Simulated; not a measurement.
# CH₇B₂In: a spread of methods and bases, part 2 of 2

Gaussian basis; the settings change from run to run. The steps go on from the part before.

## (7) RPA/def2-TZVP

Set apart from the defaults: the search for lower states set to full.

in.yaml reads:

```yaml
crystal:
  periodic: [false, false, false]
  atoms:
    - {symbol: B, position_ang: [-1.303278, 1.041126, -0.019585]}
    - {symbol: B, position_ang: [0.355367, 0.983357, -0.007671]}
    - {symbol: C, position_ang: [1.251108, 0.083583, 0.776475]}
    - {symbol: In, position_ang: [0.079970, -1.460321, -0.461636]}
    - {symbol: H, position_ang: [-1.994616, 0.168761, -0.518604]}
    - {symbol: H, position_ang: [-1.950641, 1.975076, 0.357539]}
    - {symbol: H, position_ang: [0.813186, 1.577566, -0.960665]}
    - {symbol: H, position_ang: [0.966014, -0.318531, 1.748029]}
    - {symbol: H, position_ang: [2.326703, 0.079469, 0.614579]}
    - {symbol: H, position_ang: [0.198360, -1.632657, -2.161991]}
    - {symbol: H, position_ang: [-0.742183, -2.497429, 0.633508]}
basis:
  gaussian: {orbitals: def2-TZVP}
hamiltonian: {xc: {name: HF}}
correlation: {method: rpa}
scf: {lower_state_search: full}
```

Command:

```bash
> dft run in.yaml --threads 4 --pin off --events-out ev --progress --plain --max-ram 10444MiB
```

Standard output:

```text
Functional definition: HF
  name "HF"
  cite "Fock, Z. Phys. 61, 126 (1930) doi:10.1007/BF01340294"
  parent pbe
  exchange = exact_x
  correlation = 0
1416 factors; integrals over basis functions are off by at most 1.3e-3 eV
mean field evaluation 1: about -7628.3833 eV, gradient 3.3e1 eV
mean field evaluation 2: about -7628.4757 eV, gradient 3.3e1 eV
mean field evaluation 4: about -7632.0125 eV, gradient 3.6e0 eV
mean field evaluation 8: about -7632.0754 eV, gradient 2.2e-1 eV
mean field -7632.07587318 eV, -280.4736151325 hartree, gradient 1.7e-6 eV, S^2 0.000000; 0 other end points of the search recorded, 0 dependent functions left out
7 core orbitals not correlated: weight in the atoms' cores, before any rotation towards them, 1.000 or more for the frozen orbitals, at most 0.000 for the correlated occupied ones
reference -7632.07587318 eV, -280.4736151325 hartree; 15, 15 occupied and 163, 163 virtual orbitals, 1416 factors
Total energy: -7653.35453429 eV, -281.2555915052 hartree
```

It took 2.3 s on 4 threads of Arm Neoverse V2, shared host; peak memory 0.44 GiB.

## (8) wB97/def2-mTZVPP

This run has charge +1, multiplicity 2, atoms shaken by 0.08 Å.

in.yaml reads:

```yaml
crystal:
  periodic: [false, false, false]
  atoms:
    - {symbol: B, position_ang: [-1.348377, 1.118722, -0.105439]}
    - {symbol: B, position_ang: [0.222141, 1.093533, 0.041804]}
    - {symbol: C, position_ang: [1.235066, -0.027377, 0.732492]}
    - {symbol: In, position_ang: [0.116181, -1.399055, -0.396131]}
    - {symbol: H, position_ang: [-1.913258, 0.139141, -0.524394]}
    - {symbol: H, position_ang: [-1.909428, 2.000711, 0.308977]}
    - {symbol: H, position_ang: [0.806967, 1.746147, -0.820786]}
    - {symbol: H, position_ang: [0.963768, -0.216715, 1.725661]}
    - {symbol: H, position_ang: [2.254385, 0.013912, 0.505274]}
    - {symbol: H, position_ang: [0.116313, -1.564805, -2.143242]}
    - {symbol: H, position_ang: [-0.860733, -2.589980, 0.593232]}
basis:
  gaussian: {orbitals: def2-mTZVPP}
total_charge: 1
magnetization: {spin_polarized: true, initial_magnetization: 1}
hamiltonian: {xc: {name: wB97}}
output: {forces: true}
```

The command is unchanged.

Standard output:

```text
Functional definition: wB97
  name "wB97"
  cite "Chai & Head-Gordon, J. Chem. Phys. 128, 084106 (2008) doi:10.1063/1.2834918"
  cite "Becke, J. Chem. Phys. 107, 8554 (1997) doi:10.1063/1.475007"
  parameter omega = 0.4/bohr
  parameter cx1 = 1.13116
  parameter cx2 = -2.74915
  parameter cx3 = 12.0900
  parameter cx4 = -5.71642
  parameter css1 = -2.55352
  parameter css2 = 11.8926
  parameter css3 = -26.9452
  parameter css4 = 17.0927
  parameter cos1 = 3.99051
  parameter cos2 = -17.0066
  parameter cos3 = 1.07292
  parameter cos4 = 8.88211
  # The coefficients of nought are those of the uniform gas.
  exchange = spin_sum(e_x_unif_sr(omega)*poly(b97_u_x, 1, cx1, cx2, cx3, cx4)) + exact_x_lr(omega)
  correlation = spin_sum(e_c_pw_same_spin*poly(b97_u_same, 1, css1, css2, css3, css4))
      + integral(e_c_pw_opposite_spin*poly(b97_u_opposite, 1, cos1, cos2, cos3, cos4))
1302 factors; their error is unknown
455 factors; integrals over basis functions are off by at most 2.2e-5 eV
mean field evaluation 1: about -7656.8539 eV, gradient 3.9e1 eV
mean field evaluation 2: about -7653.4975 eV, gradient 4.4e1 eV
mean field evaluation 4: about -7665.7095 eV, gradient 1.8e0 eV
mean field evaluation 8: about -7666.1027 eV, gradient 1.1e0 eV
mean field evaluation 16: about -7666.3418 eV, gradient 1.7e-4 eV
mean field -7666.34179455 eV, -281.7328645166 hartree, gradient 2.0e-5 eV, S^2 0.764150; 2 other end points of the search recorded, 0 dependent functions left out
the calculation of the forces begins
reference -7666.34177861 eV, -281.7328639307 hartree; 22, 21 occupied and 106, 107 virtual orbitals, 1302 factors
Total energy: -7666.34177861 eV, -281.7328639307 hartree
Atom 0 at    -1.348377     1.118722    -0.105439 Å, force    -0.568133    -1.694593    -0.033438 eV/Å
Atom 1 at     0.222141     1.093533     0.041804 Å, force     3.122010    -0.598758    -0.901961 eV/Å
Atom 2 at     1.235066    -0.027377     0.732492 Å, force    -1.301993     3.586391     0.198089 eV/Å
Atom 3 at     0.116181    -1.399055    -0.396131 Å, force    -2.640157    -3.538194    -2.153543 eV/Å
Atom 4 at    -1.913258     0.139141    -0.524394 Å, force    -0.356068     0.247284    -0.356894 eV/Å
Atom 5 at    -1.909428     2.000711     0.308977 Å, force    -1.304807     1.427023     0.577506 eV/Å
Atom 6 at     0.806967     1.746147    -0.820786 Å, force    -0.153304    -0.058979     0.702807 eV/Å
Atom 7 at     0.963768    -0.216715     1.725661 Å, force     0.119190    -0.391070     1.887176 eV/Å
Atom 8 at     2.254385     0.013912     0.505274 Å, force     1.775466    -0.494479    -0.435022 eV/Å
Atom 9 at     0.116313    -1.564805    -2.143242 Å, force     0.367228     0.449723     0.700724 eV/Å
Atom 10 at    -0.860733    -2.589980     0.593232 Å, force     0.940567     1.065652    -0.185442 eV/Å
Dipole moment:     0.272616     0.611370     0.384778 e Å
```

Wall time 8.5 s (4 threads of Arm Neoverse V2, shared host); peak memory 0.41 GiB.

Largest force 4.912 eV/Å, ⟨S²⟩ 0.764.

## (9) wPBEh/def2-mTZVP

This run has the search for lower states set to full.

in.yaml reads:

```yaml
crystal:
  periodic: [false, false, false]
  atoms:
    - {symbol: B, position_ang: [-1.303278, 1.041126, -0.019585]}
    - {symbol: B, position_ang: [0.355367, 0.983357, -0.007671]}
    - {symbol: C, position_ang: [1.251108, 0.083583, 0.776475]}
    - {symbol: In, position_ang: [0.079970, -1.460321, -0.461636]}
    - {symbol: H, position_ang: [-1.994616, 0.168761, -0.518604]}
    - {symbol: H, position_ang: [-1.950641, 1.975076, 0.357539]}
    - {symbol: H, position_ang: [0.813186, 1.577566, -0.960665]}
    - {symbol: H, position_ang: [0.966014, -0.318531, 1.748029]}
    - {symbol: H, position_ang: [2.326703, 0.079469, 0.614579]}
    - {symbol: H, position_ang: [0.198360, -1.632657, -2.161991]}
    - {symbol: H, position_ang: [-0.742183, -2.497429, 0.633508]}
basis:
  gaussian: {orbitals: def2-mTZVP}
hamiltonian: {xc: {name: wPBEh}}
scf: {lower_state_search: full}
output: {forces: true}
```

Launched as before.

Standard output:

```text
Functional definition: wPBEh
  name "wPBEh"
  cite "Heyd, Scuseria & Ernzerhof, J. Chem. Phys. 118, 8207 (2003) doi:10.1063/1.1564060"
  cite "Krukau, Vydrov, Izmaylov & Scuseria, J. Chem. Phys. 125, 224106 (2006) doi:10.1063/1.2404663"
  cite "Heyd & Scuseria, J. Chem. Phys. 120, 7274 (2004) doi:10.1063/1.1668634"
  cite "Ernzerhof & Perdew, J. Chem. Phys. 109, 3313 (1998) doi:10.1063/1.476928"
  cite "Perdew, Burke & Ernzerhof, Phys. Rev. Lett. 77, 3865 (1996) doi:10.1103/PhysRevLett.77.3865"
  parent pbe
  parameter a = 0.25
  parameter omega = 0.11/bohr
  exchange = wpbe_x - a*pbe_x_sr(omega) + a*exact_x_sr(omega)
  correlation = pbe_c
1217 factors; integrals over basis functions are off by at most 1.1e-3 eV
144 factors; integrals over basis functions are off by at most 3.8e-7 eV
mean field evaluation 1: about -7663.9044 eV, gradient 5.8e1 eV
mean field evaluation 2: about -7664.0911 eV, gradient 5.8e1 eV
mean field evaluation 4: about -7672.2728 eV, gradient 1.1e1 eV
mean field evaluation 8: about -7672.7777 eV, gradient 1.0e0 eV
mean field evaluation 16: about -7672.7811 eV, gradient 3.2e-4 eV
mean field -7672.78111835 eV, -281.9695053015 hartree, gradient 4.5e-5 eV, S^2 0.000000; 0 other end points of the search recorded, 0 dependent functions left out
the calculation of the forces begins
reference -7672.78118050 eV, -281.9695075854 hartree; 22, 22 occupied and 92, 92 virtual orbitals, 1217 factors
Total energy: -7672.78118050 eV, -281.9695075854 hartree
Atom 0 at    -1.303278     1.041126    -0.019585 Å, force    -0.052761     0.011786    -0.001956 eV/Å
Atom 1 at     0.355367     0.983357    -0.007671 Å, force     0.000340     0.096338    -0.004297 eV/Å
Atom 2 at     1.251108     0.083583     0.776475 Å, force     0.002298    -0.019325     0.005332 eV/Å
Atom 3 at     0.079970    -1.460321    -0.461636 Å, force     0.048745    -0.060546    -0.028465 eV/Å
Atom 4 at    -1.994616     0.168761    -0.518604 Å, force    -0.000447     0.040971     0.019608 eV/Å
Atom 5 at    -1.950641     1.975076     0.357539 Å, force     0.017128    -0.025798    -0.015250 eV/Å
Atom 6 at     0.813186     1.577566    -0.960665 Å, force     0.004292    -0.012887     0.025138 eV/Å
Atom 7 at     0.966014    -0.318531     1.748029 Å, force     0.045622     0.043181     0.021213 eV/Å
Atom 8 at     2.326703     0.079469     0.614579 Å, force     0.000472     0.010528     0.028720 eV/Å
Atom 9 at     0.198360    -1.632657    -2.161991 Å, force    -0.005489    -0.018038    -0.111256 eV/Å
Atom 10 at    -0.742183    -2.497429     0.633508 Å, force    -0.060200    -0.066211     0.061214 eV/Å
Dipole moment:     0.068215    -0.196697     0.042889 e Å
```

Wall time 1.9 s (4 threads of Arm Neoverse V2, shared host); peak memory 0.26 GiB.

Largest force 0.113 eV/Å, dipole 1.02 D.

## (10) B3LYP/x2c-TZVPPall

Options: the search for lower states set to full.

in.yaml: that of step 9 with these lines changed.

```diff
@@ -15,4 +15,4 @@
 basis:
-  gaussian: {orbitals: def2-mTZVP}
-hamiltonian: {xc: {name: wPBEh}}
+  gaussian: {orbitals: x2c-TZVPPall}
+hamiltonian: {xc: {name: B3LYP}}
 scf: {lower_state_search: full}
```

The command is unchanged.

Standard output:

```text
Functional definition: B3LYP
  name "B3LYP"
  cite "Stephens, Devlin, Chabalowski & Frisch, J. Phys. Chem. 98, 11623 (1994) doi:10.1021/j100096a001"
  cite "Becke, Phys. Rev. A 38, 3098 (1988) doi:10.1103/PhysRevA.38.3098"
  cite "Lee, Yang & Parr, Phys. Rev. B 37, 785 (1988) doi:10.1103/PhysRevB.37.785"
  cite "Vosko, Wilk & Nusair, Can. J. Phys. 58, 1200 (1980) doi:10.1139/p80-159"
  parameter a0 = 0.2
  parameter ax = 0.72
  parameter ac = 0.81
  exchange = (1 - a0 - ax)*slater_x + ax*b88_x + a0*exact_x
  correlation = (1 - ac)*vwn_rpa_c + ac*lyp_c
1588 factors; their error is unknown
mean field evaluation 1: about -162527.6044 eV, gradient 6.1e1 eV
mean field evaluation 2: about -162504.8922 eV, gradient 1.0e2 eV
mean field evaluation 4: about -162537.1216 eV, gradient 4.3e0 eV
mean field evaluation 8: about -162537.1677 eV, gradient 1.2e-1 eV
mean field evaluation 16: about -162537.4596 eV, gradient 8.8e-4 eV
mean field -162537.45957587 eV, -5973.1414675662 hartree, gradient 1.5e-5 eV, S^2 0.000000; 0 other end points of the search recorded, 0 dependent functions left out
the calculation of the forces begins
reference -162537.45989034 eV, -5973.1414791227 hartree; 36, 36 occupied and 215, 215 virtual orbitals, 1588 factors
Total energy: -162537.45989034 eV, -5973.1414791227 hartree
Relativity: scalar
Atom 0 at    -1.303278     1.041126    -0.019585 Å, force    -0.154143     0.073167    -0.003138 eV/Å
Atom 1 at     0.355367     0.983357    -0.007671 Å, force     0.014636     0.173855    -0.089096 eV/Å
Atom 2 at     1.251108     0.083583     0.776475 Å, force     0.114662     0.077592     0.145759 eV/Å
Atom 3 at     0.079970    -1.460321    -0.461636 Å, force    -0.002278    -0.284115    -0.098566 eV/Å
Atom 4 at    -1.994616     0.168761    -0.518604 Å, force     0.072468     0.115410     0.060940 eV/Å
Atom 5 at    -1.950641     1.975076     0.357539 Å, force     0.061236    -0.088088    -0.035055 eV/Å
Atom 6 at     0.813186     1.577566    -0.960665 Å, force    -0.034836    -0.040337     0.108735 eV/Å
Atom 7 at     0.966014    -0.318531     1.748029 Å, force     0.056081     0.055442    -0.072067 eV/Å
Atom 8 at     2.326703     0.079469     0.614579 Å, force    -0.078148     0.000211     0.029181 eV/Å
Atom 9 at     0.198360    -1.632657    -2.161991 Å, force     0.000815    -0.020863    -0.093634 eV/Å
Atom 10 at    -0.742183    -2.497429     0.633508 Å, force    -0.050494    -0.062273     0.046941 eV/Å
Dipole moment:     0.063867    -0.178945     0.049469 e Å
```

Run time: 5 s. Hardware: 4 threads of Arm Neoverse V2, shared host; peak memory 0.82 GiB.

Largest force 0.301 eV/Å, dipole 0.94 D.

## (11) All runs side by side

```tsv
level	charge	multiplicity	geometry	functions	energy (eV)	time
B97M-V/def2-mTZVPP	0	3	relaxed	128	-7673.461	16 s
PBEsol/def2-mTZVP	0	1	relaxed	114	-7653.271	0.85 s
B3LYP5/ANO-RCC-VTZP	0	1	relaxed	256	-162526.300	9.5 s
r2SCAN50/def2-TZVPD	0	3	relaxed	230	-7671.055	24 s
r2SCAN50/def2-TZVP	0	1	relaxed	185	-7674.661	3.7 s
RPA/def2-TZVP	0	1	relaxed	185	-7653.355	2.3 s
wB97/def2-mTZVPP	1	2	shaken	128	-7666.342	8.5 s
wPBEh/def2-mTZVP	0	1	relaxed	114	-7672.781	1.9 s
B3LYP/x2c-TZVPPall	0	1	relaxed	251	-162537.460	5 s
```

## (12) Results

The summary covers parts 1 to 2.

```
                                         quantity                      value
                                             runs                          9
                                         quickest  PBEsol/def2-mTZVP, 0.85 s
                                          slowest  r2SCAN50/def2-TZVPD, 24 s
spread of total energies, same state and geometry                154884.2 eV
                  dipole, same state and geometry             0.94 to 1.02 D
```

What this shows: r2SCAN50/def2-TZVPD took 28 times as long as PBEsol/def2-mTZVP. The jobs differ in tasks and options as well as level. Total energies at one charge and spin differ by 154884 eV between levels, so only differences within one level mean anything. Some of these runs are scalar-relativistic and others not, which shifts the totals of all-electron atoms past neon by several eV an atom and more; core potentials, where a basis has them, take the core out of the total altogether. At the PBE0-D4/def2-TZVP geometry and in the same state, the sound runs without point charges leave forces up to 0.33 eV/Å (r2SCAN50/def2-TZVP). At that geometry and state the dipole changes by 8 % between the lowest and highest value.
